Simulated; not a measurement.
**LuHO2: from a guess to a relaxed structure**

The task: take a trial cell of LuHO2 to zero force and stress.

Computed with an electronic-structure code (DFT PBE, scalar-relativistic, plane waves, PAW, unless a step's input says otherwise).

### Step 1. The starting structure

Symmetry: P-6m2, No. 187, hexagonal system. The conventional cell has a = 2.752 Å, b = 2.752 Å, c = 7.403 Å, α = 90.00°, β = 90.00°, γ = 120.00°. Lu (site symmetry -6m2) is surrounded by 2 O at 2.38 Å. H (site symmetry -6m2) has 6 O at 2.07 Å as nearest neighbours. O (site symmetry 3m) is surrounded by 3 H at 2.07 Å and 1 Lu at 2.38 Å.

Structure file:

```cif
data_structure
_symmetry_space_group_name_H-M 'P 1'
_symmetry_Int_Tables_number 1
_cell_length_a 2.7519
_cell_length_b 2.7519
_cell_length_c 7.4032
_cell_angle_alpha 90.000
_cell_angle_beta 90.000
_cell_angle_gamma 120.000
_cell_volume 48.55
loop_
_atom_site_label
_atom_site_type_symbol
_atom_site_fract_x
_atom_site_fract_y
_atom_site_fract_z
_atom_site_occupancy
Lu1 Lu 0.66667 0.33333 0.00000 1
H1 H 0.00000 0.00000 0.50000 1
O1 O 0.66667 0.33333 0.67903 1
O2 O 0.66667 0.33333 0.32097 1
```

The cell is invented: species swapped into a database cell of NbInSe2 (P-6m2, No. 187), with H on the Nb sites, Lu on the In sites and O on the Se sites. The dimensions are guesses.

### Step 2. Probe: one point on a coarse mesh

Input file input.yaml:

```yaml
crystal:
  lattice:
    - [2.75190955, 0.0, 0.0]
    - [-1.37595477, 2.38322358, 0.0]
    - [0.0, 0.0, 7.40316167]
  atoms:
    - { symbol: Lu, position: [0.66666667, 0.33333333, 0.0] }
    - { symbol: H, position: [0.0, 0.0, 0.5] }
    - { symbol: O, position: [0.66666667, 0.33333333, 0.67902851] }
    - { symbol: O, position: [0.66666667, 0.33333333, 0.32097149] }
basis:
  ecutwfc: 420
kpoints:
  mp_grid: { grid: [6, 6, 4] }
hamiltonian:
  xc: pbe
scf:
  occupations: { method: gaussian, width: 0.1 }
  lower_state_search: "off"
output:
  forces: true
  stress: true
  eigenvalues: true
```

On the command line:

```sh
$ dft run input.yaml --threads 1 --pin off --max-ram 2048MiB --backend cpu --events-out ev --progress --plain --runs-dir out
```

The log of the run, shortened:

```text
[...]
SCF converged after 10 iterations
Free energy (F): -15874.264540 eV
[...]
E sigma→0 (E₀):  -15874.250519 eV
Entropy (-TS):   -0.028043 eV (-7.011 meV/atom)
Fermi energy:    8.376766 eV
[...]
--- Forces (eV/Å), atoms counted from 1 ---
  atom   1  Lu     0.00000000    -0.00000000     0.00000000
  atom   2  H      0.00000000    -0.00000000     0.00000000
  atom   3  O     -0.00000000     0.00000000     1.37488350
  atom   4  O     -0.00000000     0.00000000    -1.37488350
[...]
--- Stress (GPa, compression-positive) ---
       18.678798      -0.000000       0.000000
       -0.000000      18.678798       0.000000
        0.000000       0.000000     -44.244948
  P = ⅓ Tr σ = -2.2958 GPa (-22.958 kbar)
--- Band table (eV; the first three rows and the last of 21) ---
  k-point 0: bands = ["-47.2509", "-17.8794", "-16.7288", "-16.7288", "-8.5368", "-7.8900", "3.2870", "3.6705", "4.0593", "4.0593", "4.0628", "4.2296", "4.2582", "4.2582", "4.8993", "7.1781", "8.8756", "8.8756", "8.9593", "8.9593", "10.5847", "11.8392", "11.8392"]
[...]
```

It took 5.8 s on 1 thread of Intel Xeon at 2.80GHz (Skylake/Cascade Lake), shared host; peak memory 0.36 GiB.

From the probe: pressure -2.3 GPa, largest force 1.37 eV/Å, gap on this mesh none (metal). A cheap, loose relaxation comes first.

### Step 3. Coarse relaxation

Edit input.yaml of step 2 so:

```diff
@@ -23 +23,6 @@
   eigenvalues: true
+relax:
+  adjacent_minimum: "off"
+  f_tol: 0.04
+  max_steps: 70
+  cell: { stress_tol: 0.4 }
```

On the command line:

```sh
$ dft run input.yaml --threads 1 --pin off --max-ram 2048MiB --backend cpu --events-out ev --progress --plain --runs-dir out
```

The log of the run:

```text
Warning: RAYON_NUM_THREADS=1 ignored (pool sized by the plan → 1); use --threads N
Engine: dft, x86_64-unknown-linux-gnu
Pseudopotentials: kind: paw
Pseudopotential: Lu, paw, valence charge 25, recommended cutoff 420 eV (normal), Lu.paw
Pseudopotential: H, paw, valence charge 1, recommended cutoff 420 eV (normal), H.paw
Pseudopotential: O, paw, valence charge 6, recommended cutoff 420 eV (normal), O.paw
Functional definition: PBE
  parameter kappa = 0.804
  parameter beta = 0.06672455060314922
  exchange = pbe_x(kappa = kappa, mu = beta*pi^2/3)
  correlation = pbe_c(beta = beta)
Crystal: 4 atoms, lattice volume = 48.553 Å³
Basis set: ecut = 420 eV, 967 PW (Γ), exchange–correlation on 40×40×100 points (8 copies of the dense FFT grid, shifted against one another)
Bands: 23, of which v1, the nominal top of the filled ones, is band 19 counted from 1 (18 counted from 0)
Symmetry: 12 space group operations
Space group: P-6m2 (ITA 187), of the structure as read, at distance tolerance 3.6e-5 Å
k-points: 21 of 144 (time reversal used)
Non-local potential: Lu, projectors of the file, l = 0: 3, l = 1: 2, l = 2: 2, l = 3: 3
Non-local potential: H, projectors of the file, l = 0: 2, l = 1: 1
Non-local potential: O, projectors of the file, l = 0: 2, l = 1: 2, l = 2: 1
PAW form: soft (Blöchl's): semilocal exchange-correlation on the pseudo side does not see the compensation charge
PAW one-centre angular grid: Lu, 590 points (default); XC on 64 Gauss nodes
PAW one-centre angular grid: H, 110 points (default); XC on 64 Gauss nodes
PAW one-centre angular grid: O, 110 points (default); XC on 64 Gauss nodes
Initial density: superposition of atomic densities (neutral atoms: chi_scale 0, normalization atom), corrected by the library's trained network
Initial wavefunctions: pseudopotential atomic-orbital guess
Functional: x = pbe(κ = 0.804, μ = 0.2195149727645171), c = pbe(β = 0.06672455060314922)
SCF iter   1: F=—  HF=-15874.371021 eV  |F-HF|=—  |Δ(HF+E_count)|=         —  Δρ=4.32e-2  dr2=3.29e0  ethr=1.77e-3  ⟨swp⟩=5.7  Hψ=2609  notcnv=0
preconditioner: auto → LDOS  [metal: Δε(μ)=0.033 eV  Ē_g=10.774 eV  σ=0.100 eV  W_gap=0.18  n_scr=6 (ndim 8)  ℏωp=32.0 eV  f_vac=0.015  D(μ)=4.83/eV (n_scr^D=52)  β→1.0]
SCF iter   2: F=—  HF=-15874.253494 eV  |F-HF|=—  |Δ(HF+E_count)|=   1.18e-1  Δρ=8.11e-3  dr2=1.70e-2  ethr=1.77e-3  ⟨swp⟩=2.5  Hψ=906  notcnv=0
SCF iter   3: F=—  HF=-15874.266427 eV  |F-HF|=—  |Δ(HF+E_count)|=   1.29e-2  Δρ=4.16e-3  dr2=1.18e-2  ethr=4.47e-5  ⟨swp⟩=2.5  Hψ=1085  notcnv=0
SCF iter   4: F=—  HF=-15874.266398 eV  |F-HF|=—  |Δ(HF+E_count)|=   2.92e-5  Δρ=2.73e-3  dr2=7.41e-3  ethr=3.09e-5  ⟨swp⟩=3.4  Hψ=1048  notcnv=0
SCF iter   5: F=—  HF=-15874.264715 eV  |F-HF|=—  |Δ(HF+E_count)|=   1.68e-3  Δρ=9.00e-4  dr2=1.02e-3  ethr=1.95e-5  ⟨swp⟩=2.2  Hψ=969  notcnv=0
SCF iter   6: F=—  HF=-15874.264753 eV  |F-HF|=—  |Δ(HF+E_count)|=   3.82e-5  Δρ=2.03e-4  dr2=1.32e-5  ethr=2.69e-6  ⟨swp⟩=2.2  Hψ=710  notcnv=0
SCF iter   7: F=—  HF=-15874.264540 eV  |F-HF|=—  |Δ(HF+E_count)|=   2.13e-4  Δρ=6.53e-5  dr2=2.15e-6  ethr=3.47e-8  ⟨swp⟩=2.6  Hψ=986  notcnv=0
SCF iter   8: F=—  HF=-15874.264540 eV  |F-HF|=—  |Δ(HF+E_count)|=   4.22e-7  Δρ=3.14e-5  dr2=6.88e-7  ethr=5.65e-9  ⟨swp⟩=2.2  Hψ=870  notcnv=0
SCF iter   9: F=—  HF=-15874.264540 eV  |F-HF|=—  |Δ(HF+E_count)|=   1.22e-8  Δρ=1.31e-5  dr2=2.05e-7  ethr=1.81e-9  ⟨swp⟩=1.8  Hψ=712  notcnv=0
SCF iter  10: F=-15874.264540 eV  HF=-15874.264540 eV  |F-HF|=7.93e-9  |Δ(HF+E_count)|=   9.03e-9  Δρ=4.05e-6  dr2=9.04e-9  ethr=2.63e-10  ⟨swp⟩=7.8  Hψ=2665  notcnv=0
SCF 1 converged in 10 iterations: F = -15874.264540 eV  dr2 = 9.04e-9
relax step   1: F+E_penalty+E_count = -15874.26454024 eV  Δ(F+E_penalty+E_count) = +0.000e0 eV  max|allowed force component| = 1.375e0 eV/Å  Δτ_max = 0.0000 Å  P = -2.296 GPa  Ω = 48.553 Å³  (10 SCF iters, dr2 threshold 1.00e-7 eV, accepted)
[... from here on, the SCF cycles and remarks between the steps are left out, and one step in 2 is shown ...]
relax step   2: F+E_penalty+E_count = -15875.23014973 eV  Δ(F+E_penalty+E_count) = -9.656e-1 eV  max|allowed force component| = 1.080e0 eV/Å  Δτ_max = 0.0482 Å  P = -1.016 GPa  Ω = 48.408 Å³  energy of the carried Pulay correction = +5.196e-4 eV  (13 SCF iters, dr2 threshold 4.00e-7 eV, accepted)
relax step   4: F+E_penalty+E_count = -15876.56869905 eV  Δ(F+E_penalty+E_count) = -5.903e-1 eV  max|allowed force component| = 7.570e-1 eV/Å  Δτ_max = 0.0258 Å  P = +5.098 GPa  Ω = 48.415 Å³  energy of the carried Pulay correction = +4.913e-4 eV  (13 SCF iters, dr2 threshold 4.00e-7 eV, accepted)
relax step   6: F+E_penalty+E_count = -15877.09053342 eV  Δ(F+E_penalty+E_count) = -6.856e-3 eV  max|allowed force component| = 4.567e-1 eV/Å  Δτ_max = 0.1652 Å  P = +4.703 GPa  Ω = 49.052 Å³  energy of the carried Pulay correction = -1.772e-3 eV  (11 SCF iters, dr2 threshold 4.00e-7 eV, accepted)
relax step   8: F+E_penalty+E_count = -15877.17363212 eV  Δ(F+E_penalty+E_count) = -3.960e-2 eV  max|allowed force component| = 2.285e-1 eV/Å  Δτ_max = 0.0012 Å  P = +0.549 GPa  Ω = 49.692 Å³  energy of the carried Pulay correction = -4.016e-3 eV  (11 SCF iters, dr2 threshold 4.00e-7 eV, accepted)
relax step  10: F+E_penalty+E_count = -15877.25018413 eV  Δ(F+E_penalty+E_count) = -6.670e-2 eV  max|allowed force component| = 1.398e-1 eV/Å  Δτ_max = 0.1999 Å  P = +3.236 GPa  Ω = 46.956 Å³  energy of the carried Pulay correction = +5.791e-3 eV  (14 SCF iters, dr2 threshold 4.00e-7 eV, accepted)
relax step  12: F+E_penalty+E_count = -15877.29450219 eV  Δ(F+E_penalty+E_count) = -4.432e-2 eV  max|allowed force component| = 1.063e-1 eV/Å  Δτ_max = 0.0064 Å  P = -0.927 GPa  Ω = 48.967 Å³  energy of the carried Pulay correction = -1.472e-3 eV  (12 SCF iters, accepted)
relax step  14: F+E_penalty+E_count = -15877.31522828 eV  Δ(F+E_penalty+E_count) = -7.947e-3 eV  max|allowed force component| = 1.077e-1 eV/Å  Δτ_max = 0.0029 Å  P = -0.081 GPa  Ω = 49.215 Å³  energy of the carried Pulay correction = -2.344e-3 eV  (7 SCF iters, dr2 threshold 4.00e-7 eV, accepted)
relax step  16: F+E_penalty+E_count = -15877.31551000 eV  Δ(F+E_penalty+E_count) = -6.718e-5 eV  max|allowed force component| = 9.891e-5 eV/Å  Δτ_max = 0.0016 Å  P = -0.009 GPa  Ω = 49.228 Å³  energy of the carried Pulay correction = -2.393e-3 eV  (4 SCF iters, dr2 threshold 4.00e-7 eV, accepted)
relax step  18: F+E_penalty+E_count = -15877.67084142 eV  Δ(F+E_penalty+E_count) = -9.344e-2 eV  max|allowed force component| = 3.224e-3 eV/Å  Δτ_max = 0.0007 Å  P = +3.384 GPa  Ω = 51.677 Å³  energy of the carried Pulay correction = -1.216e-2 eV  (10 SCF iters, dr2 threshold 4.00e-7 eV, accepted)
relax step  20: F+E_penalty+E_count = -15877.70607827 eV  Δ(F+E_penalty+E_count) = +1.787e-3 eV  max|allowed force component| = 4.763e-2 eV/Å  Δτ_max = 0.0002 Å  P = +0.296 GPa  Ω = 56.309 Å³  energy of the carried Pulay correction = -4.653e-2 eV  (9 SCF iters, dr2 threshold 4.00e-7 eV, accepted)
relax step  22: F+E_penalty+E_count = -15877.78459962 eV  Δ(F+E_penalty+E_count) = -8.159e-2 eV  max|allowed force component| = 3.295e-3 eV/Å  Δτ_max = 0.0000 Å  P = +1.055 GPa  Ω = 56.744 Å³  stress off target by 1.69e0 GPa  SCF on the basis re-selected at this cell (its energy is not comparable with the rows above)  (9 SCF iters)
relax step  24: F+E_penalty+E_count = -15877.78839991 eV  Δ(F+E_penalty+E_count) = +7.600e-3 eV  max|allowed force component| = 2.513e-2 eV/Å  Δτ_max = 0.0026 Å  P = -0.207 GPa  Ω = 62.237 Å³  energy of the carried Pulay correction = -2.742e-2 eV  (10 SCF iters, dr2 threshold 4.00e-7 eV, accepted)
relax step  26: F+E_penalty+E_count = -15877.82702376 eV  Δ(F+E_penalty+E_count) = -3.849e-2 eV  max|allowed force component| = 2.365e-2 eV/Å  Δτ_max = 0.0000 Å  P = +0.481 GPa  Ω = 62.201 Å³  stress off target by 6.61e-1 GPa  SCF on the basis re-selected at this cell (its energy is not comparable with the rows above)  (8 SCF iters)
relax step  28: F+E_penalty+E_count = -15877.81465231 eV  Δ(F+E_penalty+E_count) = +1.174e-2 eV  max|allowed force component| = 1.590e-1 eV/Å  Δτ_max = 0.0031 Å  P = -0.079 GPa  Ω = 68.166 Å³  energy of the carried Pulay correction = -2.793e-2 eV  (11 SCF iters, dr2 threshold 4.00e-7 eV, accepted)
relax step  30: F+E_penalty+E_count = -15877.85826903 eV  Δ(F+E_penalty+E_count) = -4.842e-2 eV  max|allowed force component| = 2.602e-2 eV/Å  Δτ_max = 0.0000 Å  P = +0.438 GPa  Ω = 69.076 Å³  stress off target by 7.31e-1 GPa  SCF on the basis re-selected at this cell (its energy is not comparable with the rows above)  (8 SCF iters)
relax step  32: F+E_penalty+E_count = -15877.83883316 eV  Δ(F+E_penalty+E_count) = +2.229e-2 eV  max|allowed force component| = 8.020e-2 eV/Å  Δτ_max = 0.0026 Å  P = +0.113 GPa  Ω = 78.232 Å³  energy of the carried Pulay correction = -4.348e-2 eV  (10 SCF iters, dr2 threshold 4.00e-7 eV, accepted)
relax step  34: F+E_penalty+E_count = -15877.85023959 eV  Δ(F+E_penalty+E_count) = -6.318e-4 eV  max|allowed force component| = 5.000e-2 eV/Å  Δτ_max = 0.0020 Å  P = +0.128 GPa  Ω = 76.662 Å³  energy of the carried Pulay correction = -3.360e-2 eV  (6 SCF iters, dr2 threshold 4.00e-7 eV, accepted)
relax step  36: F+E_penalty+E_count = -15877.89708604 eV  Δ(F+E_penalty+E_count) = -4.809e-2 eV  max|allowed force component| = 2.739e-4 eV/Å  Δτ_max = 0.0000 Å  P = +0.310 GPa  Ω = 76.896 Å³  stress off target by 5.93e-1 GPa  SCF on the basis re-selected at this cell (its energy is not comparable with the rows above)  (8 SCF iters)
relax step  38: F+E_penalty+E_count = -15877.88023761 eV  Δ(F+E_penalty+E_count) = +1.537e-2 eV  max|allowed force component| = 6.635e-2 eV/Å  Δτ_max = 0.0024 Å  P = +0.051 GPa  Ω = 84.870 Å³  energy of the carried Pulay correction = -3.074e-2 eV  (9 SCF iters, dr2 threshold 4.00e-7 eV, accepted)
relax step  40: F+E_penalty+E_count = -15877.91814719 eV  Δ(F+E_penalty+E_count) = -3.032e-2 eV  max|allowed force component| = 7.102e-3 eV/Å  Δτ_max = 0.0000 Å  P = +0.167 GPa  Ω = 83.468 Å³  stress off target by 3.61e-1 GPa  SCF on the basis re-selected at this cell (its energy is not comparable with the rows above)  (8 SCF iters)
[... 1 line left out ...]
SCF converged after 8 iterations
Free energy (F): -15877.918147 eV
Harris-Foulkes:  -15877.918147 eV  (|F-HF|=2.46e-10)
Internal energy: -15877.905532 eV  (E = F + TS)
E sigma→0 (E₀):  -15877.911840 eV
Entropy (-TS):   -0.012615 eV (-3.154 meV/atom)
Fermi energy:    4.001296 eV
--- Per-component energies (eV) ---
  E_band       = -315.203011
  E_kinetic    = 775.047757
  E_local      = -9830.373906  (includes V_loc(G=0)·N_el)
  E_nonlocal   = 675.196571
  E_hartree    = 4116.941469
  E_xc         = -369.468057
  E_vxc        = -451.153750  (∫ρ·V_xc dr)
  E_paw        = -7689.984796  (= ΣΔE_a)
  E_vpaw       = 282.193980  (= ΣTr[D̂ρ^β])
  E_aug_tail   = 0.003915  (compensation charges beyond the density's cutoff)
  E_ewald      = -3555.268485
  E_smearing   = -0.012615  (= −TS)
  E_closure    = -0.000000  (closes the sum)
  Σ components = -15877.918147   (vs F -15877.918147, Δ=0.00e0)
--- Forces (eV/Å), atoms counted from 1 ---
  atom   1  Lu     0.00000000     0.00000000     0.00000000
  atom   2  H      0.00000000     0.00000000     0.00000000
  atom   3  O      0.00000000     0.00000000    -0.00710157
  atom   4  O     -0.00000000     0.00000000     0.00710157
  max |Σ_I F_I| component: 5.12e-17 eV/Å
--- Stress (GPa, compression-positive) ---
        0.361259       0.000000       0.000000
        0.000000       0.361259       0.000000
        0.000000       0.000000      -0.220323
  P = ⅓ Tr σ = 0.1674 GPa (1.674 kbar)
--- Band table (eV; the first three rows and the last of 21) ---
  k-point 0: bands = ["-52.4049", "-23.3924", "-23.2172", "-23.2172", "-19.3919", "-10.0132", "-4.9093", "-1.6134", "-1.6134", "-1.2175", "-1.2001", "-1.0384", "-1.0384", "-0.8879", "-0.5668", "-0.5668", "1.5290", "2.5794", "2.5794", "4.4361", "6.4250", "6.4250", "9.2676"]
  k-point 1: bands = ["-52.4049", "-23.4751", "-23.2169", "-23.2169", "-19.1139", "-10.8978", "-3.8421", "-1.5850", "-1.5850", "-1.2174", "-1.2001", "-1.0385", "-1.0385", "-0.8081", "-0.8081", "-0.7246", "1.7733", "3.0926", "3.0926", "3.8346", "6.4500", "6.4500", "9.4188"]
  k-point 2: bands = ["-52.4049", "-23.5515", "-23.2167", "-23.2167", "-18.8191", "-11.6305", "-2.9867", "-1.5399", "-1.5399", "-1.2173", "-1.2001", "-1.0387", "-1.0387", "-1.0289", "-1.0289", "-0.4014", "2.1663", "3.1670", "3.6283", "3.6283", "6.4754", "6.4754", "8.0845"]
  k-point 20: bands = ["-52.4041", "-23.5460", "-23.2395", "-23.2394", "-18.8086", "-11.6085", "-2.9665", "-1.9447", "-1.7563", "-1.2145", "-1.2047", "-1.0363", "-1.0361", "-1.0336", "-1.0334", "-0.3404", "3.1975", "3.2445", "4.1541", "5.7537", "5.8127", "6.7547", "8.0481"]
--- Relaxed structure (34 steps of the walk, 33 accepted, 6 SCFs on fresh bases) ---
  F+E_penalty+E_count = -15877.91814719 eV   max|allowed force component| = 7.102e-3 eV/Å   (the final SCF, on the basis selected at the relaxed cell)
  cell:  # Å, volume = 83.4681 Å³
    - [4.283804767248495, -4.493708251168498e-9, 0.0]
    - [-2.1419023797325814, 3.7098837555369353, 0.0]
    - [0.0, 0.0, 5.252072701279227]
  atoms:
    - { symbol: Lu, position: [0.6666666666666667, 0.33333333333333326, -8.347720418170168e-19] }
    - { symbol: H, position: [2.081668171172169e-17, -5.5511151231257796e-17, 0.5] }
    - { symbol: O, position: [0.6666666666666667, 0.33333333333333326, 0.6270370271865544] }
    - { symbol: O, position: [0.6666666666666667, 0.33333333333333326, 0.3729629728134456] }
```

Wall time 2.1 min (1 thread of Intel Xeon at 2.80GHz (Skylake/Cascade Lake), shared host); peak memory 0.45 GiB.

Step by step:

```
step  E - E(step 1) (eV/cell)  largest force component (eV/Å)  pressure (GPa)  volume (Å³)
   1                   0.0000                          1.3749           -2.30        48.55
   2                  -0.9656                          1.0802           -1.02        48.41
   3                  -1.7139                          0.0857            3.62        47.85
   4                  -2.3042                          0.7570            5.10        48.42
   5                  -2.8191                          0.7418            2.38        49.41
   6                  -2.8260                          0.4567            4.70        49.05
   7                  -2.8695                          0.2337           -4.58        51.98
   8                  -2.9091                          0.2285            0.55        49.69
   9                  -2.9189                          0.1661           -0.06        49.36
  10                  -2.9856                          0.1398            3.24        46.96
  11                  -0.4014                         21.1631           27.92        46.75
  12                  -3.0300                          0.1063           -0.93        48.97
  13                  -3.0427                          0.4031            1.54        49.06
  14                  -3.0507                          0.1077           -0.08        49.21
  15                  -3.0509                          0.0813            0.00        49.22
  16                  -3.0510                          0.0001           -0.01        49.23
  17                  -3.3129                          0.0030            5.32        49.23
  18                  -3.4063                          0.0032            3.38        51.68
  19                  -3.4433                          0.0388            0.38        55.30
  20                  -3.4415                          0.0476            0.30        56.31
  21                  -3.4385                          0.0017           -0.03        56.74
  22                  -3.5201                          0.0033            1.05        56.74
  23                  -3.5315                          0.0135            0.91        58.78
  24                  -3.5239                          0.0251           -0.21        62.24
  25                  -3.5240                          0.0247            0.12        62.20
  26                  -3.5625                          0.0237            0.48        62.20
  27                  -3.5619                          0.2238            0.44        63.85
  28                  -3.5501                          0.1590           -0.08        68.17
  29                  -3.5453                          0.0269            0.05        69.08
  30                  -3.5937                          0.0260            0.44        69.08
  31                  -3.5966                          0.0016            0.46        73.46
  32                  -3.5743                          0.0802            0.11        78.23
  33                  -3.5851                          0.0522           -0.35        76.70
  34                  -3.5857                          0.0500            0.13        76.66
  35                  -3.5845                          0.0019            0.01        76.90
  36                  -3.6325                          0.0003            0.31        76.90
  37                  -3.6311                          0.0800            0.00        80.89
  38                  -3.6157                          0.0663            0.05        84.87
  39                  -3.6233                          0.0077            0.00        83.47
  40                  -3.6536                          0.0071            0.17        83.47
```

Step 1 is the start. Steps 17, 22, 26, 30, 36, 40 each repeat the geometry before them on a plane-wave basis chosen anew, so the energy can jump there without any move. Step 11 was tried and not accepted. The walk judges its steps with a correction for the finite basis (Pulay term) that this column leaves out, so accepted steps can climb here and lower ones be refused.

|  | before | after | change |
| --- | --- | --- | --- |
| a (Å) | 2.752 | 4.284 | +55.7 % |
| b (Å) | 2.752 | 4.284 | +55.7 % |
| c (Å) | 7.403 | 5.252 | -29.1 % |
| volume (Å³/atom) | 12.14 | 20.87 | +71.9 % |
| shortest distance (Å) | 2.069 | 1.334 | -35.5 % |
| space group (0.01 Å) | P-6m2 | P-6m2 | same |

The end holds layers, chains or molecules that no bond joins, and this functional has no dispersion term, so the space between them comes out too large.

The run keeps the 12 symmetry operations of the start, so it could not have lowered the symmetry.

(Part 1 of 2 ends here.)
